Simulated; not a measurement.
# W: single points about a listed cell, part 2 of 2

A set of self-consistent runs on W under further strains and shifts, other functionals, to map its energy surface near the listed cell.

DFT PBE, scalar-relativistic, plane waves, PAW. The steps go on from the part before.

## 6. Changed: starting moments, spin_polarized true

input.yaml

```yaml
crystal:
  lattice:
    - [0.0, 2.0582576, 2.0582576]
    - [2.0582576, 0.0, 2.0582576]
    - [2.0582576, 2.0582576, 0.0]
  atoms:
    - { symbol: W, position: [0.0, 0.0, 0.0], spin: -2.0 }
basis:
  ecutwfc: 420
kpoints:
  mp_grid: { grid: [18, 18, 18] }
hamiltonian:
  xc: pbe
scf:
  occupations: { method: gaussian, width: 0.1 }
output:
  forces: true
  eigenvalues: true
  stress: true
magnetization:
  spin_polarized: true
```

Started as:

```bash
> dft run input.yaml --threads 1 --pin off --max-ram 1331MiB --backend cpu --events-out ev --progress --plain --runs-dir out
```

What it wrote:

```text
Warning: RAYON_NUM_THREADS=1 ignored (pool sized by the plan → 1); use --threads N
Engine: dft, x86_64-unknown-linux-gnu
Pseudopotentials: kind: paw
Pseudopotential: W, paw, valence charge 14, recommended cutoff 420 eV (normal), W.paw
Functional definition: PBE
  parameter kappa = 0.804
  parameter beta = 0.06672455060314922
  exchange = pbe_x(kappa = kappa, mu = beta*pi^2/3)
  correlation = pbe_c(beta = beta)
Crystal: 1 atoms, lattice volume = 17.439 Å³
Basis set: ecut = 420 eV, 331 PW (Γ), exchange–correlation on 40×40×40 points (8 copies of the dense FFT grid, shifted against one another)
Bands: 12, of which v1, the nominal top of the filled ones, is band 7 counted from 1 (6 counted from 0)
Symmetry: 48 space group operations
Space group: Fm-3m (ITA 225), of the structure as read, at distance tolerance 2.6e-5 Å
Magnetic group: BNS 225.116 (UNI 1618), of the structure as read, at distance tolerance 2.6e-5 Å
k-points: 195 of 5832
Non-local potential: W, projectors of the file, l = 0: 3, l = 1: 2, l = 2: 2, l = 3: 1
PAW form: soft (Blöchl's): semilocal exchange-correlation on the pseudo side does not see the compensation charge
PAW one-centre angular grid: W, 590 points (default); XC on 64 Gauss nodes
Initial density: superposition of atomic densities (chi_scale 0.1, normalization cell)
Starting moments: Σ|m| = 2 μB on 1 of 1 site
Initial wavefunctions: pseudopotential atomic-orbital guess
Functional: x = pbe(κ = 0.804, μ = 0.2195149727645171), c = pbe(β = 0.06672455060314922)
SCF iter   1: F=—  HF=-10384.664942 eV  |F-HF|=—  |Δ(HF+E_count)|=         —  Δρ=7.95e-2 (↑5.00e-2 ↓7.95e-2)  dr2=5.50e-1  dr2_m=5.76e-1  M=-0.369 μB ∫|m|=0.369 μB  β_m=0.30  ethr=3.10e-3  ⟨swp⟩=5.0  Hψ=23222  notcnv=0
Mixer restart at iter 1: flushing history
preconditioner: auto → none  [metal: Δε(μ)=0.005 eV  Ē_g=9.997 eV  σ=0.100 eV  W_gap=0.03  n_scr=0 (ndim 8)  ℏωp=21.8 eV  f_vac=0.000  D(μ)=1.00/eV (n_scr^D=14)]
SCF iter   2: F=—  HF=-10384.397229 eV  |F-HF|=—  |Δ(HF+E_count)|=   2.68e-1  Δρ=5.39e-2 (↑3.82e-2 ↓5.39e-2)  dr2=1.63e-1  dr2_m=3.03e-1  M=-0.310 μB ∫|m|=0.310 μB  β_m=0.57  ethr=3.10e-3  ⟨swp⟩=2.0  Hψ=9398  notcnv=0  defer=280
SCF iter   3: F=—  HF=-10384.288932 eV  |F-HF|=—  |Δ(HF+E_count)|=   1.08e-1  Δρ=1.15e-2 (↑1.15e-2 ↓1.06e-2)  dr2=1.45e-3  dr2_m=1.89e-2  M=-0.109 μB ∫|m|=0.109 μB  β_m=0.73  ethr=1.16e-3  ⟨swp⟩=2.1  Hψ=7866  notcnv=0  defer=281
SCF iter   4: F=—  HF=-10384.295091 eV  |F-HF|=—  |Δ(HF+E_count)|=   6.16e-3  Δρ=1.34e-3 (↑1.34e-3 ↓1.02e-3)  dr2=1.30e-4  dr2_m=1.55e-4  M=-0.014 μB ∫|m|=0.015 μB  β_m=0.84  ethr=1.03e-5  ⟨swp⟩=2.0  Hψ=7649  notcnv=0  defer=273
SCF iter   5: F=—  HF=-10384.295189 eV  |F-HF|=—  |Δ(HF+E_count)|=   9.79e-5  Δρ=3.18e-4 (↑3.18e-4 ↓2.57e-4)  dr2=4.80e-6  dr2_m=1.23e-5  M=-0.004 μB ∫|m|=0.004 μB  β_m=0.92  ethr=9.26e-7  ⟨swp⟩=2.1  Hψ=6843  notcnv=0  defer=273
SCF iter   6: F=—  HF=-10384.295195 eV  |F-HF|=—  |Δ(HF+E_count)|=   5.86e-6  Δρ=3.03e-5 (↑1.85e-5 ↓3.03e-5)  dr2=2.28e-7  dr2_m=4.96e-8  M=-0.000 μB ∫|m|=0.000 μB  β_m=0.96  ethr=3.43e-8  ⟨swp⟩=2.0  Hψ=6683  notcnv=0  defer=273
SCF iter   7: F=—  HF=-10384.295195 eV  |F-HF|=—  |Δ(HF+E_count)|=   4.35e-7  Δρ=6.23e-6 (↑6.23e-6 ↓5.80e-6)  dr2=7.96e-11  dr2_m=5.76e-9  M=-0.000 μB ∫|m|=0.000 μB  β_m=0.98  ethr=1.63e-9  ⟨swp⟩=2.2  Hψ=6759  notcnv=0  defer=273
SCF iter   8: F=—  HF=-10384.295195 eV  |F-HF|=—  |Δ(HF+E_count)|=   2.36e-9  Δρ=5.48e-7 (↑5.48e-7 ↓4.22e-7)  dr2=3.54e-11  dr2_m=3.06e-11  M=0.000 μB ∫|m|=0.000 μB  β_m=0.99  ethr=1.00e-12  ⟨swp⟩=3.1  Hψ=8352  notcnv=0  defer=273
SCF iter   9: F=-10384.295195 eV  HF=-10384.295195 eV  |F-HF|=1.82e-12  |Δ(HF+E_count)|=  6.55e-11  Δρ=4.68e-8 (↑4.68e-8 ↓3.94e-8)  dr2=3.78e-13  dr2_m=2.12e-13  M=0.000 μB ∫|m|=0.000 μB  ethr=1.00e-12  ⟨swp⟩=4.0  Hψ=15364  notcnv=0
SCF 1 converged in 9 iterations: F = -10384.295195 eV  dr2 = 3.78e-13
WARN: the starting moments were not kept: the SCF closed with an absolute magnetisation of 7.8e-7 μB, where they sum to 2 μB in size (1 site). That is at most 0.1 of that sum. Measured as dr2_m measures the in/out step, that magnetisation stands 1.1e-13 eV from none, at or under the dr2_threshold of 1.0e-7 eV: it is no larger than a step whose dr2_m would equal this threshold. The system may hold no moment; this SCF shows only that its start led to no more than that. To try another start: raise the starting moments (crystal.atoms[].spin, magnetization.per_species, magnetization.initial_magnetization, or on a non-collinear deck that types none of these the spinor_matrix: blocks that start its atoms; where the total moment is fixed, keep their sum and leave initial_magnetization as it is; typed ones take the place of any that the run laid by itself, positive ones on a crystal's lanthanoids without a Hubbard term where scf.initial_density.shell_occupations: [] is typed) or, if the notice of its spin-set hold's release reads "site moments contracting" or "site moments show no strong build", lengthen the hold (scf.mixing.spin_hold: { on: { confirm: 4 } }). Each may lead to a state that holds a moment. A second SCF, from the converged charge density, with the starting moments and any scf.initial_density.shell_occupations laid on it anew, would have followed, and was not run: the deck does not ask for one (magnetization.retry_lost_moments is false, the default). To let it run, set magnetization.retry_lost_moments: true and run the deck again, where that key's refused combinations let it; where memory then withholds it, that run's warning says so.
SCF converged after 9 iterations
Magnetization: 0.0000 μB (7.0000 up, 7.0000 down)
Absolute magnetization: 0.0000 μB (∫|ρ↑−ρ↓|, with the PAW one-centre terms)
Spin contamination: 0.0000 ħ² per cell (⟨S²⟩ above its minimum at these occupations)
Per-site moments (μB) at R_I (Å): [(5.942026986920874e-7, 1.2007115227707177)]
Free energy (F): -10384.295195 eV
Harris-Foulkes:  -10384.295195 eV  (|F-HF|=1.82e-12)
Internal energy: -10384.288495 eV  (E = F + TS)
E sigma→0 (E₀):  -10384.291845 eV
Entropy (-TS):   -0.006701 eV (-6.701 meV/atom)
Fermi energy:    19.846935 eV
--- Per-component energies (eV) ---
  E_band       = -112.084393
  E_kinetic    = 446.301513
  E_local      = -665.964573  (includes V_loc(G=0)·N_el)
  E_nonlocal   = 0.462589
  E_hartree    = 234.293862
  E_xc         = -265.473011
  E_vxc        = -236.854664  (∫ρ·V_xc dr)
  E_paw        = -8562.191544  (= ΣΔE_a)
  E_vpaw       = -124.616947  (= ΣTr[D̂ρ^β])
  E_aug_tail   = -0.000051  (compensation charges beyond the density's cutoff)
  E_ewald      = -1571.717278
  E_smearing   = -0.006701  (= −TS)
  E_closure    = -0.000000  (closes the sum)
  Σ components = -10384.295195   (vs F -10384.295195, Δ=0.00e0)
--- Forces (eV/Å), atoms counted from 1 ---
  atom   1  W     -0.00000000    -0.00000000    -0.00000000
  max |Σ_I F_I| component: 2.71e-31 eV/Å
--- Stress (GPa, compression-positive) ---
      -14.784241       0.000000       0.000000
        0.000000     -14.784241       0.000000
        0.000000      -0.000000     -14.784241
  P = ⅓ Tr σ = -14.7842 GPa (-147.842 kbar)
--- Band table (eV; the first three rows and the last of 390) ---
  k-point 0 ↑: bands = ["-53.8681", "-17.6084", "-17.6084", "-17.6084", "11.1788", "19.3478", "19.3478", "19.3478", "22.2136", "22.2136", "32.5428", "37.4399"]
  k-point 1 ↑: bands = ["-53.8656", "-17.6382", "-17.6122", "-17.6122", "11.3054", "19.2513", "19.4073", "19.4073", "22.1616", "22.1616", "32.7940", "36.8343"]
  k-point 2 ↑: bands = ["-53.8587", "-17.7234", "-17.6234", "-17.6234", "11.6729", "19.0000", "19.5625", "19.5625", "22.0445", "22.0445", "33.4720", "35.6940"]
  k-point 194 ↓: bands = ["-53.7605", "-18.2684", "-18.1752", "-17.9601", "16.3282", "17.4939", "18.4446", "21.1735", "25.1448", "29.2516", "29.4467", "30.2577"]
```

Wall time 14 s (1 thread of an x86-64 CPU, shared host); peak memory 0.36 GiB.

| run | ending | energy change | pressure (GPa) | gap (eV) | force (eV/Å) | cycles | time |
| --- | --- | --- | --- | --- | --- | --- | --- |
| step 5 | converged | 0 | -14.8 | 0.00 | 0.00 | 6 | 10 s |
| variant | converged | 0.0 meV/atom | -14.8 | 0.00 | 0.00 | 9 | 14 s |

With the changed spin polarisation the energy stays within 0.5 meV/atom: no moment survives, so both runs end on the same non-magnetic state.

## 7. Summary of results

What follows sums up all 2 parts.

| step | case | energy (meV/atom) | pressure (GPa) | largest force (eV/Å) | gap on the mesh (eV) |
| --- | --- | --- | --- | --- | --- |
| 2 | another functional, on a distorted cell: PBEsol | n/a | -1.3 | 0.00 | 0.00 |
| 3 | another functional, on a distorted cell: r2SCAN | n/a | 31.1 | 0.00 | 0.00 |
| 5 | a distortion that keeps the symmetry | +0.0 | -14.8 | 0.00 | 0.00 |

Energies are counted from step 5, with the smearing taken to zero. Other atoms or functionals have another zero of energy (n/a). A gap of 0.00 means none on the mesh at this level.

**Reading.** The runs treat W without spin-orbit coupling.
